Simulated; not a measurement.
# CH₆GaNO: a spread of methods and bases

How do the results and run time of CH₆GaNO respond when the settings are drawn wide?

Program: an electronic-structure code, Gaussian basis. Level of theory: the settings change from run to run. These are calculated values, not measurements.

## Step 1: The molecule

The structure was relaxed beforehand with PBE0-D4 in a triple-zeta def2 set.

SMILES `NC[O][GaH2]`, 10 atoms, charge 0, spin multiplicity 1.

Atoms are counted from 1 here; the program's logs count them from 0.

Bond lengths: N1–C2 1.428 Å, N1–H5 1.012 Å, N1–H6 1.012 Å, C2–O3 1.414 Å, C2–H7 1.098 Å, C2–H8 1.095 Å, O3–Ga4 1.784 Å, Ga4–H9 1.555 Å, Ga4–H10 1.565 Å. Angles: C2–N1–H5 110.5°, C2–N1–H6 111.1°, H5–N1–H6 107.7°, N1–C2–O3 114.0°, N1–C2–H7 108.1°, N1–C2–H8 108.0°, O3–C2–H7 111.0°, O3–C2–H8 107.7°, H7–C2–H8 107.9°, C2–O3–Ga4 123.9°, O3–Ga4–H9 114.3°, O3–Ga4–H10 115.9°, H9–Ga4–H10 129.8°.

## Step 2: PBE-QIDH/cc-pVTZ

This run has unrestricted orbitals, high accuracy.

in.yaml

```yaml
crystal:
  periodic: [false, false, false]
  atoms:
    - {symbol: N, position_ang: [-0.794926, 1.508867, -0.712440]}
    - {symbol: C, position_ang: [0.086631, 0.388885, -0.796590]}
    - {symbol: O, position_ang: [-0.348021, -0.741906, -0.066852]}
    - {symbol: Ga, position_ang: [0.599469, -1.512804, 1.233538]}
    - {symbol: H, position_ang: [-1.724031, 1.253004, -1.022777]}
    - {symbol: H, position_ang: [-0.870213, 1.841611, 0.240771]}
    - {symbol: H, position_ang: [1.082057, 0.712471, -0.463436]}
    - {symbol: H, position_ang: [0.162178, 0.096044, -1.849437]}
    - {symbol: H, position_ang: [-0.081735, -2.757573, 1.870117]}
    - {symbol: H, position_ang: [1.971692, -0.839699, 1.570008]}
basis:
  gaussian: {orbitals: cc-pVTZ}
magnetization: {spin_polarized: true, initial_magnetization: 0}
hamiltonian: {xc: {name: PBE-QIDH}}
accuracy: high
```

Launch:

```bash
> dft run in.yaml --threads 4 --pin off --events-out ev --progress --plain --max-ram 10444MiB
```

Log:

```text
Functional definition: PBE-QIDH
  name "PBE-QIDH"
  cite "Brémond, Sancho-García, Pérez-Jiménez & Adamo, J. Chem. Phys. 141, 031101 (2014) doi:10.1063/1.4890314"
  cite "Perdew, Burke & Ernzerhof, Phys. Rev. Lett. 77, 3865 (1996) doi:10.1103/PhysRevLett.77.3865"
  parameter a = 3^(-1/3)
  parameter c = 1/3
  exchange = (1 - a)*pbe_x + a*exact_x
  correlation = (1 - c)*pbe_c + c*(mp2_os + mp2_ss)
3877 factors; integrals over basis functions are off by at most 8.4e-9 eV
mean field evaluation 1: about -57017.4334 eV, gradient 3.5e1 eV
mean field evaluation 2: about -57017.4374 eV, gradient 3.5e1 eV
mean field evaluation 4: about -57021.9293 eV, gradient 4.4e0 eV
mean field evaluation 8: about -57022.0009 eV, gradient 1.6e-1 eV
mean field evaluation 16: about -57022.0011 eV, gradient 3.5e-5 eV
mean field -57022.00113839 eV, -2095.5198909354 hartree, gradient 9.9e-9 eV, S^2 0.000000; 0 other end points of the search recorded, 0 dependent functions left out
12 core orbitals not correlated: weight in the atoms' cores, before any rotation towards them, 1.000 or more for the frozen orbitals, at most 0.000 for the correlated occupied ones
reference -57022.00113974 eV, -2095.5198909850 hartree; 17, 17 occupied and 188, 188 virtual orbitals, 3877 factors
second order -24.45532961 eV of doubles, -0.00000000 eV of singles
Total energy: -57030.15291628 eV, -2095.8194632472 hartree
```

Wall time 16 s (4 threads of Arm Neoverse V2, shared host); peak memory 1.6 GiB.

⟨S²⟩ 0.000.

## Step 3: CCSD(T)/def2-SVPD

This run has density fitting with cc-pVTZ-jkfit.

in.yaml: that of step 2 with these lines changed.

```diff
@@ -14,5 +14,4 @@
 basis:
-  gaussian: {orbitals: cc-pVTZ}
-magnetization: {spin_polarized: true, initial_magnetization: 0}
-hamiltonian: {xc: {name: PBE-QIDH}}
-accuracy: high
+  gaussian: {orbitals: def2-SVPD, fitting: {mean_field: cc-pVTZ-jkfit}}
+hamiltonian: {xc: {name: HF}}
+correlation: {method: ccsd_t}
```

Same command.

Log:

```text
Functional definition: HF
  name "HF"
  cite "Fock, Z. Phys. 61, 126 (1930) doi:10.1007/BF01340294"
  parent pbe
  exchange = exact_x
  correlation = 0
624 factors; integrals over basis functions are off by at most 1.3e-1 eV
mean field evaluation 1: about -56964.8609 eV, gradient 4.1e1 eV
mean field evaluation 2: about -56967.2474 eV, gradient 2.8e1 eV
mean field evaluation 4: about -56968.6674 eV, gradient 1.5e0 eV
mean field evaluation 8: about -56968.6734 eV, gradient 2.4e-6 eV
mean field -56968.67340640 eV, -2093.5601329314 hartree, gradient 2.4e-6 eV, S^2 0.000000; 0 other end points of the search recorded, 0 dependent functions left out
12 core orbitals not correlated: weight in the atoms' cores, before any rotation towards them, 1.000 or more for the frozen orbitals, at most 0.000 for the correlated occupied ones
reference -56968.67340640 eV, -2093.5601329314 hartree; 17, 17 occupied and 120, 120 virtual orbitals, 624 factors
second order -20.41269837 eV of doubles, -0.00000000 eV of singles
cycle   1  -20.28525065 eV  change    1.3e-1 eV  update   1.3e-1
cycle   2  -20.93932359 eV  change   -6.5e-1 eV  update   3.8e-2
cycle   3  -21.09595464 eV  change   -1.6e-1 eV  update   2.2e-2
cycle   4  -21.08487564 eV  change    1.1e-2 eV  update   6.4e-3
cycle   5  -21.08214401 eV  change    2.7e-3 eV  update   3.8e-3
cycle   6  -21.08359019 eV  change   -1.4e-3 eV  update   1.3e-3
cycle   7  -21.08326467 eV  change    3.3e-4 eV  update   5.3e-4
cycle   8  -21.08309847 eV  change    1.7e-4 eV  update   1.8e-4
cycle   9  -21.08313071 eV  change   -3.2e-5 eV  update   6.7e-5
cycle  10  -21.08317046 eV  change   -4.0e-5 eV  update   2.6e-5
perturbative correction -0.68762184 eV, -0.0252696367 hartree
Total energy: -56990.44419870 eV, -2094.3601947919 hartree
```

Wall time 15 s (4 threads of Arm Neoverse V2, shared host); peak memory 0.97 GiB.

T1 0.015.

## Step 4: B97M-V/def2-mTZVP

Options: density fitting with def2-universal-jkfit.

in.yaml: that of step 3 with these lines changed.

```diff
@@ -14,4 +14,3 @@
 basis:
-  gaussian: {orbitals: def2-SVPD, fitting: {mean_field: cc-pVTZ-jkfit}}
-hamiltonian: {xc: {name: HF}}
-correlation: {method: ccsd_t}
+  gaussian: {orbitals: def2-mTZVP, fitting: {mean_field: def2-universal-jkfit}}
+hamiltonian: {xc: {name: B97M-V}}
```

The command is unchanged.

Log:

```text
Functional definition: B97M-V
  name "B97M-V"
  cite "Mardirossian & Head-Gordon, J. Chem. Phys. 142, 074111 (2015) doi:10.1063/1.4907719"
  cite "Becke, J. Chem. Phys. 107, 8554 (1997) doi:10.1063/1.475007"
  cite "Vydrov & Van Voorhis, J. Chem. Phys. 133, 244103 (2010) doi:10.1063/1.3521275"
  # Of w^i u^j: cxij and so on, Table III.
  parameter cx00 = 1.000
  parameter cx01 = 1.308
  parameter cx02 = 1.901
  parameter cx10 = 0.416
  parameter cx11 = 3.070
  parameter css00 = 1.000
  parameter css02 = -1.855
  parameter css10 = -5.668
  parameter css32 = -20.497
  parameter css42 = -20.364
  parameter cos00 = 1.000
  parameter cos01 = 1.573
  parameter cos03 = -6.298
  parameter cos10 = 2.535
  parameter cos32 = -6.427
  parameter b = 6.0
  parameter c = 0.01
  gx(w, u) = cx00 + cx01*u + cx02*u^2 + (cx10 + cx11*u)*w
  gss(w, u) = css00 + css02*u^2 + css10*w + (css32*w^3 + css42*w^4)*u^2
  gos(w, u) = cos00 + cos01*u + cos03*u^3 + cos10*w + cos32*w^3*u^2
  exchange = spin_sum(e_x_unif_s*gx(b97_w, b97_u_x))
  correlation = spin_sum(e_c_pw_mod_same_spin*gss(b97_w, b97_u_same))
      + integral(e_c_pw_mod_opposite_spin*gos(b97_w_opposite, b97_u_opposite)) + vv10(b, c)
603 factors; integrals over basis functions are off by at most 8.8e-1 eV
mean field evaluation 1: about -57029.7019 eV, gradient 7.5e1 eV
mean field evaluation 2: about -56954.7355 eV, gradient 1.8e2 eV
mean field evaluation 4: about -57039.7573 eV, gradient 2.0e1 eV
mean field evaluation 8: about -57040.5008 eV, gradient 1.7e-1 eV
mean field evaluation 16: about -57040.5008 eV, gradient 1.6e-5 eV
mean field -57040.50081950 eV, -2096.1997416765 hartree, gradient 1.7e-5 eV, S^2 0.000000; 0 other end points of the search recorded, 0 dependent functions left out
reference -57040.50088391 eV, -2096.1997440435 hartree; 29, 29 occupied and 87, 87 virtual orbitals, 603 factors
Total energy: -57040.50088391 eV, -2096.1997440435 hartree
```

Wall time 3 s (4 threads of Arm Neoverse V2, shared host).

## Step 5: LC-wPBE/def2-mTZVP

Set apart from the defaults: charge -1, multiplicity 2, a grid of angular degree 47.

in.yaml: that of step 4 with these lines changed.

```diff
@@ -14,3 +14,6 @@
 basis:
-  gaussian: {orbitals: def2-mTZVP, fitting: {mean_field: def2-universal-jkfit}}
-hamiltonian: {xc: {name: B97M-V}}
+  gaussian: {orbitals: def2-mTZVP, final_grid: {core_spheres: 20, valence_spheres: 16, degree: 47}}
+total_charge: -1
+magnetization: {spin_polarized: true, initial_magnetization: 1}
+hamiltonian: {xc: {name: LC-wPBE}}
+output: {forces: true}
```

The command is unchanged.

Log:

```text
Functional definition: LC-wPBE
  name "LC-wPBE"
  cite "Vydrov & Scuseria, J. Chem. Phys. 125, 234109 (2006) doi:10.1063/1.2409292"
  cite "Heyd & Scuseria, J. Chem. Phys. 120, 7274 (2004) doi:10.1063/1.1668634"
  cite "Ernzerhof & Perdew, J. Chem. Phys. 109, 3313 (1998) doi:10.1063/1.476928"
  cite "Perdew, Burke & Ernzerhof, Phys. Rev. Lett. 77, 3865 (1996) doi:10.1103/PhysRevLett.77.3865"
  parent pbe
  parameter omega = 0.4/bohr
  exchange = pbe_x_sr(omega) + exact_x_lr(omega)
  correlation = pbe_c
1113 factors; their error is unknown
405 factors; integrals over basis functions are off by at most 1.1e-5 eV
mean field evaluation 1: about -57039.2261 eV, gradient 2.7e1 eV
mean field evaluation 2: about -57040.0189 eV, gradient 2.7e1 eV
mean field evaluation 4: about -57041.5738 eV, gradient 1.6e0 eV
mean field evaluation 8: about -57041.5868 eV, gradient 9.5e-2 eV
mean field evaluation 16: about -57041.5435 eV, gradient 8.9e-4 eV
mean field -57041.54353084 eV, -2096.2380606117 hartree, gradient 5.5e-5 eV, S^2 0.757541; 0 other end points of the search recorded, 0 dependent functions left out
the calculation of the forces begins
reference -57041.54353085 eV, -2096.2380606120 hartree; 30, 29 occupied and 86, 87 virtual orbitals, 1113 factors
Total energy: -57041.54353085 eV, -2096.2380606120 hartree
Atom 0 at    -0.794926     1.508867    -0.712440 Å, force    -0.203315     0.817983    -0.283502 eV/Å
Atom 1 at     0.086631     0.388885    -0.796590 Å, force    -0.038922    -1.517065     0.744142 eV/Å
Atom 2 at    -0.348021    -0.741906    -0.066852 Å, force    -0.720646     1.573962    -1.741430 eV/Å
Atom 3 at     0.599469    -1.512804     1.233538 Å, force     0.885772    -0.632564     1.190690 eV/Å
Atom 4 at    -1.724031     1.253004    -1.022777 Å, force    -0.013107    -0.156176     0.118038 eV/Å
Atom 5 at    -0.870213     1.841611     0.240771 Å, force     0.003309    -0.211019     0.104609 eV/Å
Atom 6 at     1.082057     0.712471    -0.463436 Å, force    -0.019865     0.027517    -0.017984 eV/Å
Atom 7 at     0.162178     0.096044    -1.849437 Å, force     0.066388     0.115652    -0.148063 eV/Å
Atom 8 at    -0.081735    -2.757573     1.870117 Å, force    -0.054934    -0.082476     0.035801 eV/Å
Atom 9 at     1.971692    -0.839699     1.570008 Å, force     0.095320     0.064187    -0.002301 eV/Å
Dipole moment:    -0.304606     0.535358    -0.378194 e Å
```

It took 3.8 s on 4 threads of Arm Neoverse V2, shared host; peak memory 0.36 GiB.

Largest force 2.455 eV/Å, ⟨S²⟩ 0.758.

(Part 1 of 2 ends here.)
